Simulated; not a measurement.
# LuSe: response to strain, part 2 of 2

LuSe is deformed so: zz strain of -1 %. What stress and forces result, by LAPW, PAW and all-electron datasets made for the crystal?

DFT PBEsol; a database cell (COD). «Crystal datasets» are all-electron PAW datasets made for this crystal. Earlier steps stand in the parts before.

### 5 All-electron PAW on datasets made for the crystal

Input file input.yaml:

```yaml
crystal:
  lattice:
    - [0.0, 2.788, 2.76012]
    - [2.788, 0.0, 2.76012]
    - [2.788, 2.788, 0.0]
  atoms:
    - { symbol: Lu, position: [0.0, 0.0, 0.0] }
    - { symbol: Se, position: [0.5, 0.5, 0.5] }
kpoints:
  mp_grid: { grid: [9, 9, 9] }
scf:
  occupations: { method: fermi_dirac, width: 0.02 }
hamiltonian:
  xc: pbesol
  pseudopotentials: { kind: all_electron, datasets: crystal }
output:
  forces: true
  stress: true
  eigenvalues: true
  efg: { contact_densities: true }
```

The run is started by

```
dft run input.yaml --threads 1 --pin off --max-ram 3072MiB --backend cpu --events-out ev --progress --plain --runs-dir out
```

The log of the run:

```text
hamiltonian.pseudopotentials.datasets: crystal makes datasets for this crystal and solves the spheres of its atoms anew in each pass: cutoff 340.0 eV, the density's 1360.0 eV; for an error of 0.50 meV an atom under PBE, 1.0 meV for the cell; an energy difference from a run of another recipe may be off by several times the error for the cell, under r2SCAN by more, where some 0.1 meV an atom stays at smaller errors; Se in spheres of 1.376 Å, 16 of its electrons in bands; Lu in spheres of 1.376 Å, 25 of its electrons in bands
band count auto-derived: 27 (N_el = 41.0; filled up to band 21; 25 by the electrons, moments and atoms)
Lu: output.efg is read without spin–orbit coupling, which moves field gradients at and beside such atoms by some per cent and up to a factor of two; PAW files take it under magnetization.noncollinear and magnetization.spin_orbit
Engine: dft
Pseudopotentials: kind: all_electron
Pseudopotential: Lu, paw, valence charge 25, recommended cutoff 340 eV (normal), Koelling and Harmon's equation, gaussian nucleus
Pseudopotential: Se, paw, valence charge 16, recommended cutoff 340 eV (normal), Koelling and Harmon's equation, gaussian nucleus
Functional definition: PBEsol
  exchange = pbesol_x
  correlation = pbesol_c
Crystal: 2 atoms, lattice volume = 42.909 Å³
Basis set: ecut = 340 eV, 609 PW (Γ), exchange–correlation on 48×48×48 points (8 copies of the dense FFT grid, shifted against one another)
Bands: 27, of which v1, the nominal top of the filled ones, is band 21 counted from 1 (20 counted from 0)
Symmetry: 16 space group operations
Space group: I4/mmm (ITA 139), of the structure as read, at distance tolerance 3.5e-5 Å
k-points: 75 of 729
Non-local potential: Lu, projectors of the file, l = 0: 2, l = 1: 2, l = 2: 1, l = 3: 2
Non-local potential: Se, projectors of the file, l = 0: 1, l = 1: 1, l = 2: 3
PAW form: soft (Blöchl's): semilocal exchange-correlation on the pseudo side does not see the compensation charge
PAW one-centre angular grid: Lu, 590 points (default); XC on its mesh's 1827 points in the sphere
PAW one-centre angular grid: Se, 590 points (default); XC on its mesh's 1903 points in the sphere
Initial density: superposition of atomic densities (neutral atoms: chi_scale 0, normalization atom)
Initial wavefunctions: pseudopotential atomic-orbital guess
Functional: x = pbesol(κ = 0.804, μ = 0.12345679012345678), c = pbesol(β = 0.046)
iter 1 solved again at ethr=1.19e-3 eV; its pass at ethr=1.00e-1 eV (dr2=4.89e-1 eV) is discarded
SCF iter   1: F=—  HF=-462206.265853 eV  |F-HF|=—  |Δ(HF+E_count)|=         —  Δρ=2.43e-2  dr2=4.25e-1  ethr=1.19e-3  ⟨swp⟩=3.2  Hψ=10361  notcnv=0
preconditioner: auto → Kerker (q_TF=auto, 2.708 Å⁻¹)  [metal: Δε(μ)=0.013 eV  Ē_g=14.258 eV  σ=0.020 eV  W_gap=0.15  n_scr=14 (ndim 8)  ℏωp=30.5 eV  f_vac=0.000  D(μ)=1.73/eV (n_scr^D=14)]
SCF iter   2: F=—  HF=-462206.227879 eV  |F-HF|=—  |Δ(HF+E_count)|=   3.80e-2  Δρ=1.53e-2  dr2=1.75e-1  ethr=1.04e-3  ⟨swp⟩=3.0  Hψ=4214  notcnv=0  defer=2
SCF iter   3: F=—  HF=-462206.207366 eV  |F-HF|=—  |Δ(HF+E_count)|=   2.05e-2  Δρ=6.04e-3  dr2=2.28e-2  ethr=4.27e-4  ⟨swp⟩=3.2  Hψ=4861  notcnv=0  defer=2
SCF iter   4: F=—  HF=-462206.188985 eV  |F-HF|=—  |Δ(HF+E_count)|=   1.84e-2  Δρ=3.75e-3  dr2=6.62e-3  ethr=5.55e-5  ⟨swp⟩=3.1  Hψ=5904  notcnv=0
SCF iter   5: F=—  HF=-462206.192911 eV  |F-HF|=—  |Δ(HF+E_count)|=   3.93e-3  Δρ=1.19e-3  dr2=7.20e-4  ethr=1.61e-5  ⟨swp⟩=3.0  Hψ=4613  notcnv=0
SCF iter   6: F=—  HF=-462206.192149 eV  |F-HF|=—  |Δ(HF+E_count)|=   7.62e-4  Δρ=5.86e-4  dr2=1.14e-4  ethr=1.76e-6  ⟨swp⟩=3.0  Hψ=5476  notcnv=0
SCF iter   7: F=—  HF=-462206.192181 eV  |F-HF|=—  |Δ(HF+E_count)|=   3.13e-5  Δρ=2.62e-4  dr2=2.41e-5  ethr=2.77e-7  ⟨swp⟩=3.0  Hψ=4883  notcnv=0
SCF iter   8: F=—  HF=-462206.192182 eV  |F-HF|=—  |Δ(HF+E_count)|=   1.46e-6  Δρ=2.16e-4  dr2=2.64e-5  ethr=5.89e-8  ⟨swp⟩=3.0  Hψ=4928  notcnv=0
iter 9 solved again at ethr=5.66e-9 eV; its pass at ethr=5.89e-8 eV (dr2=2.32e-6 eV) is discarded
SCF iter   9: F=—  HF=-462206.192176 eV  |F-HF|=—  |Δ(HF+E_count)|=   6.44e-6  Δρ=7.37e-5  dr2=2.32e-6  ethr=5.66e-9  ⟨swp⟩=2.0  Hψ=7653  notcnv=0
SCF iter  10: F=—  HF=-462206.192081 eV  |F-HF|=—  |Δ(HF+E_count)|=   9.46e-5  Δρ=2.66e-5  dr2=3.50e-7  ethr=5.66e-9  ⟨swp⟩=3.0  Hψ=4508  notcnv=0
SCF iter  11: F=—  HF=-462206.192081 eV  |F-HF|=—  |Δ(HF+E_count)|=   8.31e-8  Δρ=7.62e-6  dr2=2.78e-8  ethr=8.55e-10  ⟨swp⟩=3.0  Hψ=4578  notcnv=0
SCF iter  12: F=—  HF=-462206.192086 eV  |F-HF|=—  |Δ(HF+E_count)|=   4.84e-6  Δρ=3.96e-6  dr2=4.28e-9  ethr=6.77e-11  ⟨swp⟩=3.6  Hψ=5161  notcnv=0
SCF iter  13: F=—  HF=-462206.192086 eV  |F-HF|=—  |Δ(HF+E_count)|=   1.24e-8  Δρ=5.39e-6  dr2=9.21e-9  ethr=1.04e-11  ⟨swp⟩=3.5  Hψ=5167  notcnv=0
SCF iter  14: F=-462206.192086 eV  HF=-462206.192086 eV  |F-HF|=5.82e-11  |Δ(HF+E_count)|=   1.97e-8  Δρ=5.19e-7  dr2=1.06e-10  ethr=1.04e-11  ⟨swp⟩=3.0  Hψ=4743  notcnv=0
SCF 1 converged in 14 iterations: F = -462206.192086 eV  dr2 = 1.06e-10
  Residual-converged pass: ⟨swp⟩=2.5  Hψ=2292  notcnv=0  max |occ|·‖R‖ = 5.3e-6 eV (tolerance 5.3e-6 eV)  dr2=1.06e-10  dr2_onsite=1.75e-8  max |Δocc| = 9.8e-12
SCF converged after 14 iterations
Free energy (F): -462206.192086 eV
Harris-Foulkes:  -462206.192086 eV  (|F-HF|=5.82e-11)
Internal energy: -462206.189826 eV  (E = F + TS)
E sigma→0 (E₀):  -462206.190956 eV
Entropy (-TS):   -0.002260 eV (-1.130 meV/atom)
Past the cutoff: the bands carry plane waves up to 1.75 times it, of which those up to 1.5 times it add -0.000752 eV an atom, each by itself; the spheres take 0.000398 eV an atom off the energy for waves past 1.75 times it
By the cutoff:   a pressure is off by up to 0.008 GPa (1.2 times the spheres' own share and the shells' term, over an atom's volume, and 0.004 GPa: a bound that held against runs at twice the plane waves)
Past the cutoffs: a stress includes 0.0035 GPa for waves and charges beyond them, in addition to the slope of what the spheres take
In the spheres:  the bands' charges fall short by 1.4e-6 e at most (sound up to 1e-3)
Fermi energy:    17.473390 eV
--- Per-component energies (eV) ---
  The terms above E_closure are by the made datasets' own strengths, without shells solved beside the bands.
--- Forces (eV/Å), atoms counted from 1 ---
  atom   1  Lu    -0.00000000    -0.00000000     0.00000000
  atom   2  Se     0.00000000     0.00000000    -0.00000000
  max |Σ_I F_I| component: 2.45e-29 eV/Å
--- Stress (GPa, compression-positive) ---
       -0.881310       0.000000       0.000000
        0.000000      -0.881310       0.000000
        0.000000       0.000000       0.994491
  P = ⅓ Tr σ = -0.2560 GPa (-2.560 kbar)
--- PAW observables at the nuclei: V_zz in 10²¹ V/m², potentials from the cell's mean, atoms counted from 1 ---
  atom   1  Lu V_zz =    -2.441944   η = 0.0000   by run symmetry: allowed
            electrostatic potential = -13867.906246 V   contact ρ = 6952848.068069 e/Å³
  atom   2  Se V_zz =    -1.100403   η = 0.0000   by run symmetry: allowed
            electrostatic potential = -4714.771915 V   contact ρ = 262451.116850 e/Å³
--- Band table (eV; the first three rows and the last of 75) ---
  k-point 0: bands = ["-39.8175", "-31.9125", "-31.9098", "-31.8991", "-31.8964", "-31.8964", "-10.5031", "-10.5031", "-10.5008", "1.5339", "11.2329", "11.2334", "11.2334", "11.3738", "11.4165", "11.4165", "11.4177", "14.5273", "14.5273", "14.5558", "17.1753", "17.1753", "17.2685", "17.7366"]
  k-point 1: bands = ["-39.8168", "-31.9125", "-31.9099", "-31.8990", "-31.8964", "-31.8964", "-10.5270", "-10.5049", "-10.5030", "1.6668", "11.2053", "11.2418", "11.2420", "11.3766", "11.4114", "11.4120", "11.4172", "13.5727", "14.0866", "14.1049", "17.3084", "17.4470", "17.5024", "18.6872"]
  k-point 2: bands = ["-39.8153", "-31.9126", "-31.9099", "-31.8990", "-31.8963", "-31.8963", "-10.5883", "-10.5097", "-10.5067", "2.0245", "11.0509", "11.2697", "11.2697", "11.3837", "11.3992", "11.3994", "11.4177", "12.1651", "13.3166", "13.3298", "17.4861", "18.0976", "18.1326", "20.2006"]
  k-point 74: bands = ["-39.8106", "-31.9123", "-31.9092", "-31.8992", "-31.8959", "-31.8959", "-10.6539", "-10.5791", "-10.5648", "2.5127", "11.2407", "11.2649", "11.3322", "11.3798", "11.3914", "11.3916", "11.4156", "11.4542", "12.7567", "13.2223", "15.5345", "19.0312", "19.8211", "21.1065"]
```

Wall time 21 s (1 thread of Intel Xeon 6975P-C (Granite Rapids), shared host); peak memory 0.74 GiB.

This run gives: pressure -0.26 GPa; no gap; Vzz Lu1 -2.44 (η = 0.00), Se2 -1.10 (η = 0.00) (10²¹ V/m²).

### 6 Side by side

Stress (GPa, compression positive):

| method | xx | yy | zz | yz | xz | xy |
| --- | --- | --- | --- | --- | --- | --- |
| LAPW | -0.88 | -0.88 | 1.00 | 0.00 | 0.00 | 0.00 |
| PAW | -0.89 | -0.89 | 0.98 | 0.00 | 0.00 | 0.00 |
| crystal datasets | -0.88 | -0.88 | 0.99 | 0.00 | 0.00 | 0.00 |

| method | pressure (GPa) | Vzz Lu1 (10²¹ V/m²) | Vzz Se2 (10²¹ V/m²) | SCF cycles, all passes |
| --- | --- | --- | --- | --- |
| LAPW | -0.25 | – | – | 8 |
| PAW | -0.27 | -2.28 | -1.09 | 7 |
| crystal datasets | -0.26 | -2.44 | -1.10 | 14 |

### 7 Results

What follows sums up all 2 parts.

```
                                 quantity                                              value
                                 pressure  LAPW -0.25, PAW -0.27, crystal datasets -0.26 GPa
largest shear or deviatoric stress (LAPW)                                           1.25 GPa
```

The largest part of the stress beyond the pressure is 1.25 GPa in size, in the zz component; the atoms are carried along and not relaxed. No run of the undeformed cell stands beside it, so the pressure holds what the given cell had before the change. Crystal datasets: stress within 0.01 GPa of LAPW. Spin-orbit coupling is left out, though the cell holds Lu; in elements this heavy it can shift bands and gaps by tenths of an eV.
